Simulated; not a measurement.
**Al2O3: one atom moved over a plane**

The task, for Al2O3: map the energy of atom 1 (Al) over a plane.

Program: an electronic-structure code. Level of theory: DFT LDA, scalar-relativistic, plane waves, PAW. These are calculated values, not measurements.

1 further run of the same task is left out (set aside as unsound or not needed). Runs told in other sessions of the task aren't counted.

## Step 1: Starting point

It takes space group R3m (No. 160, trigonal). Conventional cell: a = 2.988 Å, b = 2.988 Å, c = 17.154 Å, α = 90.00°, β = 90.00°, γ = 120.00°. Around Al (site symmetry 3m) lie 6 O at 1.95 to 1.97 Å. Around Al (site symmetry 3m) lie 5 O at 1.73 to 1.94 Å. O (site symmetry 3m) has 3 Al at 1.73 Å in its first shell of neighbours. Around O (site symmetry 3m) lie 4 Al at 1.91 to 1.97 Å. O (site symmetry 3m) is surrounded by 4 Al at 1.94 to 1.95 Å.

As a file:

```xyz
5
Lattice="1.4941 0.8626 5.7180 -1.4941 0.8626 5.7180 0.0000 -1.7252 5.7180" Properties=species:S:1:pos:R:3 pbc="T T T"
Al    0.0000    0.0000   13.8436
Al    0.0000    0.0000    5.2604
O     0.0000    0.0000   16.6712
O     0.0000    0.0000    7.1685
O     0.0000    0.0000    3.3204
```

It goes back to an entry of the Materials Project, which need not be the stable form.

This cell was relaxed beforehand with the same method: volume 8.84 Å³/atom, gap on the mesh 4.36 eV.

## Step 2: The reference cell

The reference gives a free energy of -2699.3502 eV, pressure -0.01 GPa, largest force 0.000 eV/Å and gap on the mesh 4.36 eV. It was computed beforehand with the settings of the runs below.

## Step 3: The scan: one atom moved over a plane

Atom 1 (Al) is moved by p along (0.707, 0.707, 0.000) and q along (0.000, 0.000, 1.000) (Å), all else fixed; its images in the other cells move with it. Points alike by symmetry are run once.

## Step 4: p = -0.200, q = -0.200

input.yaml reads:

```yaml
crystal:
  lattice:
    - [1.4941055293, 0.8626222295, 5.7179742698]
    - [-1.4941055293, 0.8626222295, 5.7179742698]
    - [0.0, -1.7252444591, 5.7179742698]
  atoms:
    - { symbol: Al, position: [0.7207117948, 0.8153646513, 0.8500100013] }
    - { symbol: Al, position: [0.3066584394, 0.3066584394, 0.3066584394] }
    - { symbol: O, position: [0.9718615801, 0.9718615801, 0.9718615801] }
    - { symbol: O, position: [0.4178912124, 0.4178912124, 0.4178912124] }
    - { symbol: O, position: [0.1935664583, 0.1935664583, 0.1935664583] }
basis:
  ecutwfc: 420
kpoints:
  mp_grid: { grid: [12, 12, 12] }
hamiltonian:
  xc: lda
scf:
  occupations: { method: gaussian, width: 0.05 }
output:
  forces: true
  stress: true
  eigenvalues: true
  write_density: true
  write_potential: true
  elf: true
  volumetric_format: npy
```

Command:

```bash
$ dft run input.yaml --threads 2 --pin off --max-ram 5120MiB --backend cpu --events-out ev --progress --plain --runs-dir out
```

Standard output:

```text
Warning: RAYON_NUM_THREADS=2 ignored (pool sized by the plan → 2); use --threads N
basis.fft_grid_basis auto: the FFT boxes are laid along the combinations [[1, -1, 0], [0, 1, 0], [0, -1, 1]] of the cell's own vectors, 2.988, 5.973 and 2.988 Å long. The dense box has 20×40×20 points. Along the cell's own vectors, as sized, it would have 40×40×40, 4.00 times as many. basis.fft_grid_basis: typed keeps the cell's own vectors: state it where this run's energies or levels are differenced outside the engine with another run's, or held beside a run that keeps those vectors. Those combinations have planes normal to reciprocal vector 3, as the cell's own vectors have. Each planar average written beside output.write_density, output.write_potential has a row for each plane of the box: 20. The volumetric files lie along those combinations, not along the cell's own vectors: a cube or XSF file states them, and fields.json those of NumPy files.
Engine: dft, x86_64-unknown-linux-gnu
Pseudopotentials: kind: paw
Pseudopotential: Al, paw, valence charge 3, recommended cutoff 420 eV (normal), Al.paw
Pseudopotential: O, paw, valence charge 6, recommended cutoff 420 eV (normal), O.paw
Functional definition: SPW92
  exchange = slater_x
  correlation = pw_c
Crystal: 5 atoms, lattice volume = 44.218 Å³
Basis set: ecut = 420 eV, 817 PW (Γ), FFT grids on a1−a2, a2, −a2+a3
Bands: 17, of which v1, the nominal top of the filled ones, is band 12 counted from 1 (11 counted from 0)
Symmetry: 1 space group operations
Space group: P1 (ITA 1), of the structure as read, at distance tolerance 3.5e-5 Å
k-points: 868 of 1728 (time reversal used)
Non-local potential: Al, projectors of the file, l = 0: 2, l = 1: 2, l = 2: 1
Non-local potential: O, projectors of the file, l = 0: 2, l = 1: 2, l = 2: 1
PAW form: soft (Blöchl's): semilocal exchange-correlation on the pseudo side does not see the compensation charge
PAW frozen core: Al, regenerated for the run's functional, and the local potential with it (the file was generated under x = pbe(κ = 0.804, μ = 0.2195149727645171), c = pbe(β = 0.06672455060314922))
PAW frozen core: O, regenerated for the run's functional, and the local potential with it (the file was generated under x = pbe(κ = 0.804, μ = 0.2195149727645171), c = pbe(β = 0.06672455060314922))
PAW one-centre angular grid: Al, 110 points (default); XC on 64 Gauss nodes
PAW one-centre angular grid: O, 110 points (default); XC on 64 Gauss nodes
Initial density: superposition of atomic densities (neutral atoms: chi_scale 0, normalization atom), corrected by the library's trained network
Initial wavefunctions: pseudopotential atomic-orbital guess
Functional: x = slater, c = lda
SCF iter   1: F=—  HF=-2698.768931 eV  |F-HF|=—  |Δ(HF+E_count)|=         —  Δρ=1.51e-2  dr2=8.89e-2  ethr=1.77e-3  ⟨swp⟩=5.9  Hψ=86096  notcnv=0
preconditioner: auto → none  [insulator: Δε(μ)=3.779 eV  Ē_g=16.371 eV  σ=0.050 eV  W_gap=1.00  n_scr=10 (ndim 8)  ℏωp=27.4 eV  f_vac=0.000  D(μ)=0.00/eV (n_scr^D=0)  ε∞_Penn≈3.8]
SCF iter   2: F=—  HF=-2698.742711 eV  |F-HF|=—  |Δ(HF+E_count)|=   2.62e-2  Δρ=2.97e-3  dr2=2.78e-3  ethr=3.71e-4  ⟨swp⟩=3.0  Hψ=34152  notcnv=0  defer=868
SCF iter   3: F=—  HF=-2698.741797 eV  |F-HF|=—  |Δ(HF+E_count)|=   9.13e-4  Δρ=1.08e-3  dr2=2.55e-4  ethr=1.16e-5  ⟨swp⟩=2.0  Hψ=22436  notcnv=0  defer=868
SCF iter   4: F=—  HF=-2698.741703 eV  |F-HF|=—  |Δ(HF+E_count)|=   9.45e-5  Δρ=6.14e-5  dr2=1.37e-6  ethr=1.06e-6  ⟨swp⟩=2.0  Hψ=22228  notcnv=0  defer=868
SCF iter   5: F=—  HF=-2698.741703 eV  |F-HF|=—  |Δ(HF+E_count)|=   4.83e-7  Δρ=1.57e-5  dr2=5.85e-8  ethr=5.71e-9  ⟨swp⟩=2.0  Hψ=21702  notcnv=0  defer=868
SCF iter   6: F=-2698.741703 eV  HF=-2698.741703 eV  |F-HF|=4.75e-9  |Δ(HF+E_count)|=   9.28e-9  Δρ=5.19e-6  dr2=6.84e-9  ethr=2.44e-10  ⟨swp⟩=9.4  Hψ=105878  notcnv=0
SCF 1 converged in 6 iterations: F = -2698.741703 eV  dr2 = 6.84e-9
SCF converged after 6 iterations
Free energy (F): -2698.741703 eV
Harris-Foulkes:  -2698.741703 eV  (|F-HF|=4.75e-9)
Internal energy: -2698.741703 eV  (E = F + TS)
E sigma→0 (E₀):  -2698.741703 eV
Fermi energy:    9.793213 eV
--- Per-component energies (eV) ---
  E_band       = 15.939677
  E_kinetic    = 588.799745
  E_local      = -1029.005672  (includes V_loc(G=0)·N_el)
  E_nonlocal   = 170.658724
  E_hartree    = 376.242291
  E_xc         = -301.707461
  E_vxc        = -345.486438  (∫ρ·V_xc dr)
  E_paw        = -1330.825304  (= ΣΔE_a)
  E_vpaw       = -121.518657  (= ΣTr[D̂ρ^β])
  E_aug_tail   = 0.007794  (compensation charges beyond the density's cutoff)
  E_ewald      = -1173.314018
  E_core_change = 0.402198  (= ΣΔE_core)
  E_smearing   = -0.000000  (= −TS)
  E_closure    = 0.000000  (closes the sum)
  Σ components = -2698.741703   (vs F -2698.741703, Δ=0.00e0)
--- Forces (eV/Å), atoms counted from 1 ---
  atom   1  Al     0.88590352     1.42595651     4.54365493
  atom   2  Al    -0.02291461    -0.02604940    -2.19400702
  atom   3  O      0.03255223     0.02107590     0.86622827
  atom   4  O     -0.54951898    -1.23922322    -2.06401894
  atom   5  O     -0.34602602    -0.18176276    -1.15189735
  max |Σ_I F_I| component: 4.01e-5 eV/Å
--- Stress (GPa, compression-positive) ---
        2.539052      -1.702559      -0.235806
       -1.702559       9.174790       2.441164
       -0.235806       2.441163       1.140989
  P = ⅓ Tr σ = 4.2849 GPa (42.849 kbar)
--- Band table (eV; the first three rows and the last of 868) ---
  k-point 0: bands = ["-12.2493", "-10.6310", "-8.3924", "2.2140", "3.3651", "3.6954", "3.7355", "4.3945", "5.0697", "7.3950", "7.7665", "7.8437", "11.7428", "15.1030", "15.9242", "20.0812", "20.1017"]
  k-point 1: bands = ["-12.1732", "-10.5952", "-8.3541", "2.1068", "3.0354", "3.6768", "3.8061", "4.3727", "5.0054", "7.2679", "7.5906", "7.7519", "12.1291", "15.2995", "16.1147", "19.6247", "20.1153"]
  k-point 2: bands = ["-11.9542", "-10.4979", "-8.2513", "1.7624", "2.4803", "3.5406", "3.6750", "4.4430", "4.8535", "6.7632", "7.4362", "7.5510", "12.9466", "15.6796", "16.6042", "18.6620", "19.6360"]
  k-point 867: bands = ["-12.0279", "-11.0890", "-8.0718", "1.3398", "3.6710", "3.7178", "4.4143", "5.0252", "5.4390", "6.0662", "7.4191", "7.8168", "13.0049", "14.1672", "15.6256", "19.6606", "19.7489"]
```

Run time: 19 s. Hardware: 2 threads of Oxide Virtual Turin-like (Zen 5), shared host; peak memory 0.91 GiB.

Density in a lattice plane of the grid's cell (edges 2.99 and 2.99 Å, at 0.916 of the third edge), which holds Al and O.

Values in e/Å³, 12 rows by 12 columns:
```
7.02 5.54 2.83 1.06 0.40 0.20 0.15 0.21 0.41 1.11 2.95 5.63
4.64 4.44 2.72 1.17 0.45 0.22 0.13 0.13 0.22 0.52 1.32 2.95
1.98 2.35 1.81 1.00 0.45 0.22 0.12 0.09 0.12 0.23 0.52 1.11
0.72 0.97 0.96 0.70 0.40 0.21 0.12 0.08 0.08 0.12 0.22 0.41
0.32 0.43 0.47 0.41 0.30 0.20 0.13 0.09 0.08 0.09 0.13 0.21
0.17 0.18 0.19 0.18 0.17 0.16 0.14 0.13 0.12 0.12 0.13 0.15
0.17 0.11 0.08 0.08 0.08 0.11 0.16 0.20 0.21 0.22 0.22 0.20
0.30 0.17 0.08 0.06 0.06 0.08 0.17 0.30 0.40 0.45 0.45 0.40
0.76 0.44 0.20 0.08 0.06 0.08 0.18 0.41 0.70 1.00 1.17 1.06
2.00 1.07 0.50 0.20 0.08 0.08 0.19 0.47 0.96 1.81 2.72 2.83
4.66 2.50 1.07 0.44 0.17 0.11 0.18 0.43 0.97 2.35 4.44 5.54
7.17 4.66 2.00 0.76 0.30 0.17 0.17 0.32 0.72 1.97 4.64 7.02
```
Columns run along the first of these edges and rows up along the second, over one cell in 12 and 12 even steps from the bottom left corner. Atoms in the plane (fractional): Al at (0.31, 0.31), O at (0.97, 0.97).

ELF in the same plane.

Values, 12 rows by 12 columns:
```
0.36 0.58 0.78 0.79 0.63 0.27 0.11 0.28 0.63 0.78 0.77 0.56
0.68 0.71 0.79 0.79 0.67 0.36 0.13 0.13 0.37 0.65 0.77 0.77
0.83 0.83 0.83 0.79 0.67 0.40 0.15 0.07 0.14 0.40 0.65 0.78
0.79 0.83 0.83 0.78 0.64 0.37 0.14 0.06 0.05 0.14 0.37 0.64
0.48 0.59 0.61 0.58 0.47 0.25 0.11 0.07 0.06 0.07 0.13 0.28
0.12 0.14 0.14 0.14 0.13 0.09 0.09 0.11 0.14 0.15 0.13 0.11
0.10 0.02 0.01 0.02 0.01 0.02 0.09 0.25 0.37 0.40 0.37 0.27
0.48 0.12 0.01 0.02 0.03 0.01 0.13 0.46 0.64 0.67 0.67 0.63
0.78 0.56 0.16 0.03 0.02 0.02 0.14 0.58 0.78 0.79 0.79 0.79
0.83 0.80 0.56 0.16 0.01 0.01 0.14 0.61 0.83 0.83 0.79 0.78
0.69 0.82 0.80 0.56 0.12 0.02 0.14 0.59 0.83 0.83 0.71 0.58
0.35 0.69 0.83 0.78 0.48 0.10 0.12 0.48 0.79 0.83 0.68 0.36
```
Columns run along the first of these edges and rows up along the second, over one cell in 12 and 12 even steps from the bottom left corner. Atoms in the plane (fractional): Al at (0.31, 0.31), O at (0.97, 0.97).

Both are smooth fields of the valence electrons: close to the nuclei they are not physical.

The highest ELF values outside the cores: 0.88 on the O–Al line, 0.7 Å from O; 0.86 in the shell around O, 0.6 Å from O.

## Step 5: Point p = -0.200, q = 0.000

Changes to input.yaml since step 4:

```diff
@@ -6,3 +6,3 @@
   atoms:
-    - { symbol: Al, position: [0.7207117948, 0.8153646513, 0.8500100013] }
+    - { symbol: Al, position: [0.7323709356, 0.8270237921, 0.8616691421] }
     - { symbol: Al, position: [0.3066584394, 0.3066584394, 0.3066584394] }
@@ -23,5 +23 @@
   eigenvalues: true
-  write_density: true
-  write_potential: true
-  elf: true
-  volumetric_format: npy
```

Command:

```bash
$ dft run input.yaml --threads 2 --pin off --max-ram 5120MiB --backend cpu --events-out ev --progress --plain --runs-dir out
```

Standard output (excerpt; [...] marks lines left out):

```text
Warning: RAYON_NUM_THREADS=2 ignored (pool sized by the plan → 2); use --threads N
[...]
[... 4 set-up lines as earlier in the session ...]
[...]
Crystal: 5 atoms, lattice volume = 44.218 Å³
Basis set: ecut = 420 eV, 817 PW (Γ), FFT grids on a1−a3, a2−a3, a3
[...]
  atom   5  O     -1.07252489    -0.66479572     0.46283952
[...]
--- Stress (GPa, compression-positive) ---
        3.696202       2.021887      -3.292006
        2.021888       2.680339      -0.717057
       -3.292005      -0.717058       2.403876
  P = ⅓ Tr σ = 2.9268 GPa (29.268 kbar)
--- Band table (eV; the first three rows and the last of 868) ---
  k-point 0: bands = ["-12.0008", "-10.1756", "-9.0388", "2.5847", "3.1227", "3.7924", "3.7988", "5.6147", "5.6606", "6.6757", "6.7568", "7.7026", "12.0651", "15.3079", "15.4681", "20.0525"]
[...]
```

It took 20 s on 2 threads of Oxide Virtual Turin-like (Zen 5), shared host; peak memory 0.92 GiB.

## Step 6: p = -0.200, q = 0.200

Changes to input.yaml since step 5:

```diff
@@ -6,3 +6,3 @@
   atoms:
-    - { symbol: Al, position: [0.7323709356, 0.8270237921, 0.8616691421] }
+    - { symbol: Al, position: [0.7440300763, 0.8386829328, 0.8733282828] }
     - { symbol: Al, position: [0.3066584394, 0.3066584394, 0.3066584394] }
```

Command:

```bash
$ dft run input.yaml --threads 2 --pin off --max-ram 5120MiB --backend cpu --events-out ev --progress --plain --runs-dir out
```

Standard output (excerpt; [...] marks lines left out):

```text
[...]
SCF converged after 6 iterations
Free energy (F): -2698.679375 eV
[...]
E sigma→0 (E₀):  -2698.679375 eV
Fermi energy:    9.982028 eV
[...]
--- Forces (eV/Å), atoms counted from 1 ---
  atom   1  Al     2.28302821     1.59787712    -4.69406662
  atom   2  Al    -0.02516536    -0.01810884     2.17602886
  atom   3  O     -0.00774244    -0.01714389    -0.96419352
[...]
--- Stress (GPa, compression-positive) ---
       13.897999       6.026885      -6.554180
        6.026886       5.186826      -3.901910
       -6.554182      -3.901911      -3.415910
  P = ⅓ Tr σ = 5.2230 GPa (52.230 kbar)
--- Band table (eV; the first three rows and the last of 868) ---
  k-point 0: bands = ["-12.3459", "-10.6796", "-8.3045", "2.2376", "3.2577", "3.5316", "3.5780", "4.4212", "4.9958", "7.5398", "7.6885", "8.0035", "11.9605", "14.8730", "16.0275", "19.6382"]
[...]
```

It took 12 s on 2 threads of Oxide Virtual Turin-like (Zen 5), shared host; peak memory 0.92 GiB.

## Step 7: p = 0.000, q = -0.200

Changes to input.yaml since step 6:

```diff
@@ -6,3 +6,3 @@
   atoms:
-    - { symbol: Al, position: [0.7440300763, 0.8386829328, 0.8733282828] }
+    - { symbol: Al, position: [0.7953621492, 0.7953621492, 0.7953621492] }
     - { symbol: Al, position: [0.3066584394, 0.3066584394, 0.3066584394] }
```

Command:

```bash
$ dft run input.yaml --threads 2 --pin off --max-ram 5120MiB --backend cpu --events-out ev --progress --plain --runs-dir out
```

Standard output (excerpt; [...] marks lines left out):

```text
[...]
SCF converged after 6 iterations
Free energy (F): -2698.908520 eV
[...]
E sigma→0 (E₀):  -2698.908520 eV
Fermi energy:    9.792827 eV
[...]
--- Forces (eV/Å), atoms counted from 1 ---
  atom   1  Al     0.00000000    -0.00000000     4.37544929
  atom   2  Al     0.00000000     0.00000000    -2.19058446
  atom   3  O     -0.00000000    -0.00000000     0.86519735
[...]
--- Stress (GPa, compression-positive) ---
        2.551984       0.000000       0.000000
        0.000000       2.551984       0.000000
        0.000000       0.000000      -0.924739
  P = ⅓ Tr σ = 1.3931 GPa (13.931 kbar)
--- Band table (eV; the first three rows and the last of 189) ---
  k-point 0: bands = ["-12.2272", "-10.6034", "-8.3477", "2.2490", "3.4213", "3.7347", "3.7347", "4.7376", "4.7376", "7.6417", "7.6417", "7.8106", "11.7750", "15.1687", "15.9950", "20.0934"]
[...]
```

It took 3.9 s on 2 threads of Oxide Virtual Turin-like (Zen 5), shared host; peak memory 0.46 GiB.

## Step 8: p = 0.000, q = 0.200

Changes to input.yaml since step 7:

```diff
@@ -6,3 +6,3 @@
   atoms:
-    - { symbol: Al, position: [0.7953621492, 0.7953621492, 0.7953621492] }
+    - { symbol: Al, position: [0.8186804306, 0.8186804306, 0.8186804306] }
     - { symbol: Al, position: [0.3066584394, 0.3066584394, 0.3066584394] }
```

Command:

```bash
$ dft run input.yaml --threads 2 --pin off --max-ram 5120MiB --backend cpu --events-out ev --progress --plain --runs-dir out
```

Standard output (excerpt; [...] marks lines left out):

```text
[...]
SCF converged after 6 iterations
Free energy (F): -2698.925070 eV
[...]
E sigma→0 (E₀):  -2698.925070 eV
Fermi energy:    9.896457 eV
[...]
--- Forces (eV/Å), atoms counted from 1 ---
  atom   1  Al     0.00000000     0.00000000    -4.13090182
  atom   2  Al     0.00000000    -0.00000000     2.17777583
  atom   3  O     -0.00000000     0.00000000    -0.97260791
[...]
--- Stress (GPa, compression-positive) ---
        5.555208       0.000000       0.000000
        0.000000       5.555208       0.000000
        0.000000       0.000000      -5.784993
  P = ⅓ Tr σ = 1.7751 GPa (17.751 kbar)
--- Band table (eV; the first three rows and the last of 189) ---
  k-point 0: bands = ["-12.3256", "-10.6454", "-8.2636", "2.2820", "3.3144", "3.5668", "3.5668", "4.7141", "4.7141", "7.7494", "7.7894", "7.7894", "12.0031", "14.9504", "16.0927", "19.7194"]
[...]
```

Wall time 2.3 s (2 threads of Oxide Virtual Turin-like (Zen 5), shared host); peak memory 0.46 GiB.

## Step 9: At p = 0.200, q = -0.200

Changes to input.yaml since step 8:

```diff
@@ -6,3 +6,3 @@
   atoms:
-    - { symbol: Al, position: [0.8186804306, 0.8186804306, 0.8186804306] }
+    - { symbol: Al, position: [0.8700125035, 0.775359647, 0.740714297] }
     - { symbol: Al, position: [0.3066584394, 0.3066584394, 0.3066584394] }
```

Command:

```bash
$ dft run input.yaml --threads 2 --pin off --max-ram 5120MiB --backend cpu --events-out ev --progress --plain --runs-dir out
```

Standard output (excerpt; [...] marks lines left out):

```text
Warning: RAYON_NUM_THREADS=2 ignored (pool sized by the plan → 2); use --threads N
[...]
[... 4 set-up lines as earlier in the session ...]
[...]
Crystal: 5 atoms, lattice volume = 44.218 Å³
Basis set: ecut = 420 eV, 817 PW (Γ), FFT grids on a1−a3, a2−a3, a3
[...]
  atom   5  O      0.01595568     0.17779599    -1.23993691
[...]
--- Stress (GPa, compression-positive) ---
        9.870419       5.145799      -5.209960
        5.145800       2.808482      -2.511064
       -5.209961      -2.511064       1.403375
  P = ⅓ Tr σ = 4.6941 GPa (46.941 kbar)
--- Band table (eV; the first three rows and the last of 868) ---
  k-point 0: bands = ["-12.2511", "-10.6347", "-8.3901", "2.2078", "3.3532", "3.7092", "3.7329", "4.4521", "5.0170", "7.3884", "7.7138", "7.8964", "11.7407", "15.0954", "15.9339", "20.0872"]
[...]
```

It took 13 s on 2 threads of Oxide Virtual Turin-like (Zen 5), shared host; peak memory 0.91 GiB.

## Step 10: Point p = 0.200, q = 0.000

Changes to input.yaml since step 9:

```diff
@@ -6,3 +6,3 @@
   atoms:
-    - { symbol: Al, position: [0.8700125035, 0.775359647, 0.740714297] }
+    - { symbol: Al, position: [0.8816716442, 0.7870187877, 0.7523734377] }
     - { symbol: Al, position: [0.3066584394, 0.3066584394, 0.3066584394] }
```

Command:

```bash
$ dft run input.yaml --threads 2 --pin off --max-ram 5120MiB --backend cpu --events-out ev --progress --plain --runs-dir out
```

Standard output (excerpt; [...] marks lines left out):

```text
[...]
SCF converged after 6 iterations
Free energy (F): -2699.187745 eV
[...]
E sigma→0 (E₀):  -2699.187745 eV
Fermi energy:    9.883657 eV
[...]
--- Forces (eV/Å), atoms counted from 1 ---
  atom   1  Al    -1.17050094    -1.22940813     0.08756908
  atom   2  Al     0.01722412     0.01898908     0.00472047
  atom   3  O      0.00641826    -0.00311812    -0.00021998
[...]
--- Stress (GPa, compression-positive) ---
        2.792560       1.185583      -1.919471
        1.185583       3.450147       0.652184
       -1.919471       0.652184       2.383221
  P = ⅓ Tr σ = 2.8753 GPa (28.753 kbar)
--- Band table (eV; the first three rows and the last of 868) ---
  k-point 0: bands = ["-12.0005", "-10.1753", "-9.0388", "2.5846", "3.1236", "3.7927", "3.7996", "5.5747", "5.6979", "6.7031", "6.7312", "7.7030", "12.0643", "15.3170", "15.4603", "20.0828"]
[...]
```

Run time: 13 s. Hardware: 2 threads of Oxide Virtual Turin-like (Zen 5), shared host; peak memory 0.91 GiB.

## Step 11: p = 0.200, q = 0.200

Changes to input.yaml since step 10:

```diff
@@ -6,3 +6,3 @@
   atoms:
-    - { symbol: Al, position: [0.8816716442, 0.7870187877, 0.7523734377] }
+    - { symbol: Al, position: [0.893330785, 0.7986779285, 0.7640325785] }
     - { symbol: Al, position: [0.3066584394, 0.3066584394, 0.3066584394] }
```

Command:

```bash
$ dft run input.yaml --threads 2 --pin off --max-ram 5120MiB --backend cpu --events-out ev --progress --plain --runs-dir out
```

Standard output (excerpt; [...] marks lines left out):

```text
[...]
SCF converged after 6 iterations
Free energy (F): -2698.743241 eV
[...]
E sigma→0 (E₀):  -2698.743241 eV
Fermi energy:    9.962402 eV
[...]
--- Forces (eV/Å), atoms counted from 1 ---
  atom   1  Al    -0.91038697    -1.58009103    -4.39847498
  atom   2  Al     0.01105111     0.01804491     2.18379651
  atom   3  O      0.02694123     0.01747463    -0.96690793
[...]
--- Stress (GPa, compression-positive) ---
        4.790483      -2.452512       1.207421
       -2.452512      13.040329       3.831836
        1.207421       3.831835      -3.684975
  P = ⅓ Tr σ = 4.7153 GPa (47.153 kbar)
--- Band table (eV; the first three rows and the last of 868) ---
  k-point 0: bands = ["-12.3440", "-10.6754", "-8.3062", "2.2439", "3.2692", "3.5242", "3.5788", "4.3581", "5.0512", "7.5188", "7.7568", "7.9642", "11.9606", "14.8812", "16.0187", "19.6969"]
[...]
```

It took 15 s on 2 threads of Oxide Virtual Turin-like (Zen 5), shared host; peak memory 0.92 GiB.

(Continued in part 2 of 3.)
